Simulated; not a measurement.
# Cd3Hg (P-6m2): scan of the energy under strain, by script

What does a strain cost in Cd3Hg (P-6m2)? Wanted for Cd3Hg (P-6m2): a scan of the energy under strain.

Computed with an electronic-structure code, driven from Python. Level of theory: DFT PBEsol, plane waves, PAW.

**1. Starting point**

It takes space group P-6m2 (No. 187, hexagonal). Conventional cell: a = 3.066 Å, b = 3.066 Å, c = 11.016 Å, α = 90.00°, β = 90.00°, γ = 120.00°. Cd (site symmetry -6m2) is surrounded by 12 Cd at 3.07 to 3.23 Å. Cd (site symmetry 3m) has 9 Cd at 3.07 to 3.23 Å and 3 Hg at 3.32 Å as nearest neighbours. Hg (site symmetry -6m2) is surrounded by 6 Hg at 3.07 Å and 6 Cd at 3.32 Å.

The script holds or builds the structure itself.

**2. Script**

cd3hg.py reads:

```python
import dft as az
import numpy as np

VECTORS = np.array([
    [3.06629, 0.0, 0.0],
    [-1.53315, 2.65549, 0.0],
    [0.0, 0.0, 11.01589],
])
SITES = [
    ("Cd", [0.0, 0.0, 0.0]),
    ("Cd", [1 / 3, 2 / 3, 0.75479]),
    ("Cd", [1 / 3, 2 / 3, 0.24521]),
    ("Hg", [0.0, 0.0, 0.5]),
]


def on_lattice(cell):
    crystal = az.Crystal(lattice=az.Lattice.of(cell))
    for symbol, position in SITES:
        crystal = crystal.atom(symbol, position)
    return crystal

values = np.linspace(-0.02, 0.02, 5)
energies = []
for d in values:
    strain = np.diag([d, d, 0])
    cell = VECTORS @ (np.eye(3) + strain)
    model = (
        on_lattice(cell).calculation()
        .occupations("methfessel_paxton", width=0.1)
        .basis(420)
        .functional("pbesol")
        .kpoints(13, 13, 4)
    )
    data = model.run().report
    energies.append(data["free_energy_ev"] / len(SITES))
    print(f"d = {d:+.4f}  F = {energies[-1]:.5f} eV/atom")
energies = np.array(energies)

for value, e in zip(values, energies):
    print(f"strain {value:7.3f}   E - Emin = {1000 * (e - energies.min()):9.3f} meV/atom")
np.savetxt("strain.csv", np.column_stack([values, energies]), fmt="%.6f", delimiter=",", header="strain,energy_eV_per_atom")
curvature = 2 * np.polyfit(values, energies, 3)[1]
volume = abs(np.linalg.det(VECTORS)) / len(SITES)
print(f"d2E/dd2 over the volume: {curvature / volume * 160.21766:.1f} GPa")
```

**3. What the engine is handed**

The engine receives this input (first run):

```yaml
crystal:
  lattice:
    - [3.0049642, 0.0, 0.0]
    - [-1.502487, 2.6023802, 0.0]
    - [0.0, 0.0, 11.01589]
  atoms:
    - { symbol: Cd, position: [0.0, 0.0, 0.0] }
    - { symbol: Cd, position: [0.3333333333333333, 0.6666666666666666, 0.75479] }
    - { symbol: Cd, position: [0.3333333333333333, 0.6666666666666666, 0.24521] }
    - { symbol: Hg, position: [0.0, 0.0, 0.5] }
basis:
  ecutwfc: 420.0
kpoints:
  mp_grid:
    grid: [13, 13, 4]
hamiltonian:
  xc: pbesol
scf:
  occupations:
    method: methfessel_paxton
    width: 0.1
```

**4. Launch**

Command:

```bash
$ python cd3hg.py
```

Log:

```text
DeckWarning: crystal.lattice misses the space group found at crystal.symmetry.tolerance 1.0e-5 in a digit that the deck types, which is why this is a warning: making the lattice exact moves one of its numbers by a whole unit of that number's last typed [...]
d = -0.0200  F = -9555.03854 eV/atom
d = -0.0100  F = -9555.03460 eV/atom
d = +0.0000  F = -9555.02815 eV/atom
d = +0.0100  F = -9555.01910 eV/atom
d = +0.0200  F = -9555.00768 eV/atom
strain  -0.020   E - Emin =     0.000 meV/atom
strain  -0.010   E - Emin =     3.938 meV/atom
strain   0.000   E - Emin =    10.384 meV/atom
strain   0.010   E - Emin =    19.433 meV/atom
strain   0.020   E - Emin =    30.857 meV/atom
d2E/dd2 over the volume: 179.4 GPa
```

(Warnings from the package without file and line, shortened, repeats left out.)

Wall time 33 s (1 thread of Intel Xeon 6975P-C (Granite Rapids), shared host); peak memory 0.53 GiB.

It wrote strain.csv:

```csv
# strain,energy_eV_per_atom
-0.020000,-9555.038535
-0.010000,-9555.034597
0.000000,-9555.028151
0.010000,-9555.019102
0.020000,-9555.007678
```

**5. What changed from run to run**

The engine's inputs for some of the other runs:

Run 2, against run 1:

```diff
@@ -3,2 +3,2 @@
-    - [3.0049642, 0.0, 0.0]
-    - [-1.502487, 2.6023802, 0.0]
+    - [3.0356271, 0.0, 0.0]
+    - [-1.5178185, 2.6289351, 0.0]
```

Run 3, against run 1:

```diff
@@ -3,2 +3,2 @@
-    - [3.0049642, 0.0, 0.0]
-    - [-1.502487, 2.6023802, 0.0]
+    - [3.06629, 0.0, 0.0]
+    - [-1.53315, 2.65549, 0.0]
```

Run 5, against run 1:

```diff
@@ -3,2 +3,2 @@
-    - [3.0049642, 0.0, 0.0]
-    - [-1.502487, 2.6023802, 0.0]
+    - [3.1276158, 0.0, 0.0]
+    - [-1.5638130000000001, 2.7085998, 0.0]
```

**6. The engine's runs**

From the records of these 5 runs:

```tsv
run	strain	energy from run 1 (meV/atom)	SCF cycles	CPU time (s)
1	-0.020	0.00	7	6.4
2	-0.010	3.94	8	6.6
3	0.000	10.38	6	6.1
4	0.010	19.43	7	6.3
5	0.020	30.86	7	6.3
```

Energies are free energies F = E - TS of the smeared occupations. 

**7. Summary of results**

```
                  quantity           value
curvature under the strain       179.4 GPa
             runs compared               5
           range of energy  30.86 meV/atom
      lowest point, strain          -0.020
```

Against the unstrained cell the energy per atom changes by -10.38 meV at one end of the scan and +20.47 meV at the other, and its second derivative over the volume is 179.4 GPa. The lowest row is an end of the scan, as the cell stands under stress. Reading the output:
- The curvature belongs to this strain pattern and to the cell's stress; it equals a single elastic constant only for simple patterns.
- In a metal a curvature from energy changes of a few meV or less hangs on mesh and smearing, in size and even in sign.
- Spin-orbit coupling, which matters for elements this heavy, is left out.
- This cell is a computed structure, which may not be the phase found in nature.
- The ions keep their fractional positions (clamped ions).
